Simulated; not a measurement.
# CuO: how settings move the results, part 2 of 2

Aim, for CuO: sweep the length of the Broyden history, then see how the mixing preconditioner moves the results.

DFT PBEsol, scalar-relativistic, plane waves, PAW. The steps go on from the part before.

## Step 7: What the length of the Broyden history changes

All start from plain superposed atomic densities. The mixer is switched to Broyden's for this series.

```
length of the Broyden history  converged  SCF cycles  energy above the lowest (meV/atom)  CPU time
                            1        yes          26                                0.00      18 s
                            2        yes          16                                0.00      13 s
                            3        yes          14                                0.00      12 s
                            5        yes          13                                0.00      13 s
```

Times: CPU seconds on a shared machine, a rough guide.

Residual dr2 (eV) at cycles 1, 3, 5 and 9:

```
length of the Broyden history        1        3        5        9
                            1  3.3e+01  2.9e+00  4.4e-02  1.8e-03
                            2  3.3e+01  2.9e+00  3.5e-01  4.4e-04
                            3  3.3e+01  2.9e+00  2.5e-01  7.3e-05
                            5  3.3e+01  2.9e+00  2.5e-01  7.5e-04
```

## Step 8: Mixing preconditioner: none

Contents of input.yaml:

```yaml
crystal:
  lattice:
    - [1.990968, -2.15355, 0.0]
    - [1.990968, 2.15355, 0.0]
    - [0.0, 0.0, 5.155928]
  atoms:
    - { symbol: Cu, position: [0.0, 0.5, 0.0] }
    - { symbol: Cu, position: [0.5, 0.0, 0.5] }
    - { symbol: O, position: [0.5, 0.5, 0.25] }
    - { symbol: O, position: [0.5, 0.5, 0.75] }
basis:
  ecutwfc: 420
kpoints:
  mp_grid: { grid: [14, 14, 8] }
hamiltonian:
  xc: pbesol
scf:
  occupations: { method: gaussian, width: 0.1 }
  mixing: { preconditioner: none }
  max_iter: 120
  lower_state_search: "off"
  initial_density: { chi_scale: 0, normalization: atom }
output:
  forces: true
  stress: true
  eigenvalues: true
```

Run with:

```console
dft run input.yaml --threads 1 --pin off --max-ram 2560MiB --backend cpu --events-out ev --progress --plain --runs-dir out
```

Log, shortened:

```text
Warning: RAYON_NUM_THREADS=1 ignored (pool sized by the plan → 1); use --threads N
[...]
Pseudopotentials: kind: paw
Pseudopotential: Cu, paw, valence charge 19, recommended cutoff 420 eV (normal), Cu.paw
Pseudopotential: O, paw, valence charge 6, recommended cutoff 420 eV (normal), O.paw
Functional definition: PBEsol
[...]
Crystal: 4 atoms, lattice volume = 44.214 Å³
Basis set: ecut = 420 eV, 841 PW (Γ), exchange–correlation on 40×40×72 points (8 copies of the dense FFT grid, shifted against one another)
Bands: 30, of which v1, the nominal top of the filled ones, is band 25 counted from 1 (24 counted from 0)
Symmetry: 8 space group operations
Space group: Cccm (ITA 66), of the structure as read, at distance tolerance 3.5e-5 Å
k-points: 285 of 1568
[...]
SCF iter   1: F=—  HF=-14302.723059 eV  |F-HF|=—  |Δ(HF+E_count)|=         —  Δρ=3.04e-1  dr2=3.30e1  ethr=3.10e-3  ⟨swp⟩=4.6  Hψ=28516  notcnv=0
[...]
SCF iter  11: F=-14296.522216 eV  HF=-14296.522216 eV  |F-HF|=2.55e-11  |Δ(HF+E_count)|=   7.70e-9  Δρ=4.60e-7  dr2=5.42e-11  ethr=9.24e-11  ⟨swp⟩=2.2  Hψ=26786  notcnv=0
[...]
SCF converged after 11 iterations
Free energy (F): -14296.522216 eV
[...]
E sigma→0 (E₀):  -14296.515696 eV
Entropy (-TS):   -0.013041 eV (-3.260 meV/atom)
Fermi energy:    10.740261 eV
[...]
--- Forces (eV/Å), atoms counted from 1 ---
  atom   1  Cu    -0.00000000     0.00000000    -0.00000000
  atom   2  Cu     0.00000000     0.00000000     0.00000000
  atom   3  O      0.00000000     0.00000000     0.00000000
  atom   4  O      0.00000000     0.00000000    -0.00000000
[...]
--- Stress (GPa, compression-positive) ---
       -4.498816      -0.000000       0.000000
       -0.000000      -6.120213      -0.000000
        0.000000      -0.000000      -7.541482
  P = ⅓ Tr σ = -6.0535 GPa (-60.535 kbar)
--- Band table (eV; the first three rows and the last of 285) ---
[...]
```

Wall time 15 s (1 thread of Oxide Virtual Turin-like (Zen 5), shared host); peak memory 0.53 GiB.

This run gives -3574.1289 eV/atom at zero smearing, pressure -6.05 GPa and no gap on the mesh.

## Step 9: Mixing preconditioner set to kerker-dos

Edit input.yaml of step 8 so:

```diff
@@ -18,3 +18,3 @@
   occupations: { method: gaussian, width: 0.1 }
-  mixing: { preconditioner: none }
+  mixing: { preconditioner: kerker_dos }
   max_iter: 120
```

Run with:

```console
dft run input.yaml --threads 1 --pin off --max-ram 2560MiB --backend cpu --events-out ev --progress --plain --runs-dir out
```

Log, shortened:

```text
Warning: RAYON_NUM_THREADS=1 ignored (pool sized by the plan → 1); use --threads N
[...]
Pseudopotentials: kind: paw
Pseudopotential: Cu, paw, valence charge 19, recommended cutoff 420 eV (normal), Cu.paw
Pseudopotential: O, paw, valence charge 6, recommended cutoff 420 eV (normal), O.paw
Functional definition: PBEsol
[...]
Crystal: 4 atoms, lattice volume = 44.214 Å³
Basis set: ecut = 420 eV, 841 PW (Γ), exchange–correlation on 40×40×72 points (8 copies of the dense FFT grid, shifted against one another)
Bands: 30, of which v1, the nominal top of the filled ones, is band 25 counted from 1 (24 counted from 0)
Symmetry: 8 space group operations
Space group: Cccm (ITA 66), of the structure as read, at distance tolerance 3.5e-5 Å
k-points: 285 of 1568
[...]
SCF iter   1: F=—  HF=-14302.723059 eV  |F-HF|=—  |Δ(HF+E_count)|=         —  Δρ=3.04e-1  dr2=3.30e1  ethr=3.10e-3  ⟨swp⟩=4.6  Hψ=28516  notcnv=0
[...]
SCF iter  13: F=-14296.522216 eV  HF=-14296.522216 eV  |F-HF|=5.87e-8  |Δ(HF+E_count)|=   7.27e-8  Δρ=1.50e-5  dr2=6.99e-8  ethr=2.00e-10  ⟨swp⟩=3.0  Hψ=31445  notcnv=0
[...]
SCF converged after 13 iterations
Free energy (F): -14296.522216 eV
[...]
E sigma→0 (E₀):  -14296.515696 eV
Entropy (-TS):   -0.013041 eV (-3.260 meV/atom)
Fermi energy:    10.740136 eV
[...]
--- Forces (eV/Å), atoms counted from 1 ---
  atom   1  Cu     0.00000000    -0.00000000     0.00000000
  atom   2  Cu     0.00000000     0.00000000     0.00000000
  atom   3  O      0.00000000     0.00000000     0.00000000
  atom   4  O      0.00000000     0.00000000    -0.00000000
[...]
--- Stress (GPa, compression-positive) ---
       -4.498804      -0.000000       0.000000
       -0.000000      -6.120110      -0.000000
        0.000000      -0.000000      -7.541920
  P = ⅓ Tr σ = -6.0536 GPa (-60.536 kbar)
--- Band table (eV; the first three rows and the last of 285) ---
[...]
```

Run time: 11 s. Hardware: 1 thread of Oxide Virtual Turin-like (Zen 5), shared host; peak memory 0.55 GiB.

This run gives -3574.1289 eV/atom at zero smearing, pressure -6.05 GPa and no gap on the mesh.

## Step 10: Mixing preconditioner set to local-kerker

Edit input.yaml of step 9 so:

```diff
@@ -18,3 +18,3 @@
   occupations: { method: gaussian, width: 0.1 }
-  mixing: { preconditioner: kerker_dos }
+  mixing: { preconditioner: local_kerker }
   max_iter: 120
```

Run with:

```console
dft run input.yaml --threads 1 --pin off --max-ram 2560MiB --backend cpu --events-out ev --progress --plain --runs-dir out
```

Log, shortened:

```text
Warning: RAYON_NUM_THREADS=1 ignored (pool sized by the plan → 1); use --threads N
[...]
Pseudopotentials: kind: paw
Pseudopotential: Cu, paw, valence charge 19, recommended cutoff 420 eV (normal), Cu.paw
Pseudopotential: O, paw, valence charge 6, recommended cutoff 420 eV (normal), O.paw
Functional definition: PBEsol
[...]
Crystal: 4 atoms, lattice volume = 44.214 Å³
Basis set: ecut = 420 eV, 841 PW (Γ), exchange–correlation on 40×40×72 points (8 copies of the dense FFT grid, shifted against one another)
Bands: 30, of which v1, the nominal top of the filled ones, is band 25 counted from 1 (24 counted from 0)
Symmetry: 8 space group operations
Space group: Cccm (ITA 66), of the structure as read, at distance tolerance 3.5e-5 Å
k-points: 285 of 1568
[...]
SCF iter   1: F=—  HF=-14302.723059 eV  |F-HF|=—  |Δ(HF+E_count)|=         —  Δρ=3.04e-1  dr2=3.30e1  ethr=3.10e-3  ⟨swp⟩=4.6  Hψ=28516  notcnv=0
[...]
SCF iter  10: F=-14296.522216 eV  HF=-14296.522216 eV  |F-HF|=7.64e-11  |Δ(HF+E_count)|=   1.90e-8  Δρ=2.26e-6  dr2=1.16e-9  ethr=2.00e-10  ⟨swp⟩=4.0  Hψ=30183  notcnv=0
[...]
SCF converged after 10 iterations
Free energy (F): -14296.522216 eV
[...]
E sigma→0 (E₀):  -14296.515696 eV
Entropy (-TS):   -0.013041 eV (-3.260 meV/atom)
Fermi energy:    10.740266 eV
[...]
--- Forces (eV/Å), atoms counted from 1 ---
  atom   1  Cu     0.00000000    -0.00000000    -0.00000000
  atom   2  Cu    -0.00000000    -0.00000000     0.00000000
  atom   3  O      0.00000000     0.00000000     0.00000000
  atom   4  O      0.00000000     0.00000000    -0.00000000
[...]
--- Stress (GPa, compression-positive) ---
       -4.498780      -0.000000       0.000000
       -0.000000      -6.120175      -0.000000
        0.000000      -0.000000      -7.541378
  P = ⅓ Tr σ = -6.0534 GPa (-60.534 kbar)
--- Band table (eV; the first three rows and the last of 285) ---
[...]
```

Run time: 8.7 s. Hardware: 1 thread of Oxide Virtual Turin-like (Zen 5), shared host; peak memory 0.55 GiB.

This run gives -3574.1289 eV/atom at zero smearing, pressure -6.05 GPa and no gap on the mesh.

## Step 11: Mixing preconditioner set to resta

Edit input.yaml of step 10 so:

```diff
@@ -18,3 +18,3 @@
   occupations: { method: gaussian, width: 0.1 }
-  mixing: { preconditioner: local_kerker }
+  mixing: { preconditioner: resta, eps_inf: 10 }
   max_iter: 120
```

Run with:

```console
dft run input.yaml --threads 1 --pin off --max-ram 2560MiB --backend cpu --events-out ev --progress --plain --runs-dir out
```

Log, shortened:

```text
Warning: RAYON_NUM_THREADS=1 ignored (pool sized by the plan → 1); use --threads N
[...]
Pseudopotentials: kind: paw
Pseudopotential: Cu, paw, valence charge 19, recommended cutoff 420 eV (normal), Cu.paw
Pseudopotential: O, paw, valence charge 6, recommended cutoff 420 eV (normal), O.paw
Functional definition: PBEsol
[...]
Crystal: 4 atoms, lattice volume = 44.214 Å³
Basis set: ecut = 420 eV, 841 PW (Γ), exchange–correlation on 40×40×72 points (8 copies of the dense FFT grid, shifted against one another)
Bands: 30, of which v1, the nominal top of the filled ones, is band 25 counted from 1 (24 counted from 0)
Symmetry: 8 space group operations
Space group: Cccm (ITA 66), of the structure as read, at distance tolerance 3.5e-5 Å
k-points: 285 of 1568
[...]
SCF iter   1: F=—  HF=-14302.723059 eV  |F-HF|=—  |Δ(HF+E_count)|=         —  Δρ=3.04e-1  dr2=3.30e1  ethr=3.10e-3  ⟨swp⟩=4.6  Hψ=28516  notcnv=0
[...]
the search or the solves at the SCF's close seem to have found levels that the self-consistency loop had missed (the run counts 2). By its estimate they hold under 1e-12 electrons; where the run keeps them, the occupations were computed again with them
[...]
SCF converged after 10 iterations
Free energy (F): -14296.522216 eV
[...]
E sigma→0 (E₀):  -14296.515696 eV
Entropy (-TS):   -0.013041 eV (-3.260 meV/atom)
Fermi energy:    10.740276 eV
[...]
--- Forces (eV/Å), atoms counted from 1 ---
  atom   1  Cu     0.00000000     0.00000000    -0.00000000
  atom   2  Cu     0.00000000     0.00000000     0.00000000
  atom   3  O      0.00000000     0.00000000     0.00000000
  atom   4  O      0.00000000     0.00000000    -0.00000000
[...]
--- Stress (GPa, compression-positive) ---
       -4.498665      -0.000000       0.000000
       -0.000000      -6.120092      -0.000000
        0.000000      -0.000000      -7.541086
  P = ⅓ Tr σ = -6.0533 GPa (-60.533 kbar)
--- Band table (eV; the first three rows and the last of 285) ---
[...]
```

Wall time 10 s (1 thread of Oxide Virtual Turin-like (Zen 5), shared host); peak memory 0.55 GiB.

This run gives -3574.1289 eV/atom at zero smearing, pressure -6.05 GPa and no gap on the mesh.

## Step 12: Summary: the mixing preconditioner

Each run starts from the atoms' densities, without the program's better default start.

```
mixing preconditioner  converged  SCF cycles  energy above the lowest (meV/atom)  CPU time
                 none        yes          11                                0.00      15 s
           kerker-dos        yes          13                                0.00      11 s
         local-kerker        yes          10                                0.00     8.7 s
                resta        yes          10                                0.00      10 s
```

Times: CPU seconds on a shared machine, a rough guide.

Residual dr2 (eV) at cycles 1, 3, 5 and 9:

```
mixing preconditioner        1        3        5        9
                 none  3.3e+01  5.7e+00  1.5e-01  4.0e-05
           kerker-dos  3.3e+01  3.9e+00  7.9e-02  6.6e-05
         local-kerker  3.3e+01  1.5e+00  1.2e-02  1.6e-07
                resta  3.3e+01  1.4e+00  1.7e-02  5.3e-06
```

## Step 13: Results

The summary covers parts 1 to 2.

| quantity | value |
| --- | --- |
| fewest cycles, length of the Broyden history | 13 with 5 |
| fewest cycles, mixing preconditioner | 10 with local-kerker and resta |

**Reading.** Cycles by length of the Broyden history: 13 for 5, up to 26 for 1. The converged energies agree, as they must where the state is the same. For the mixing preconditioner, the fewest cycles, 10, come with local-kerker and resta; the most, 13, with kerker-dos. All converged runs end on the same energy: here the setting changes the path, not the answer. The final runs have no spin polarisation, so a magnetic state may lie lower.
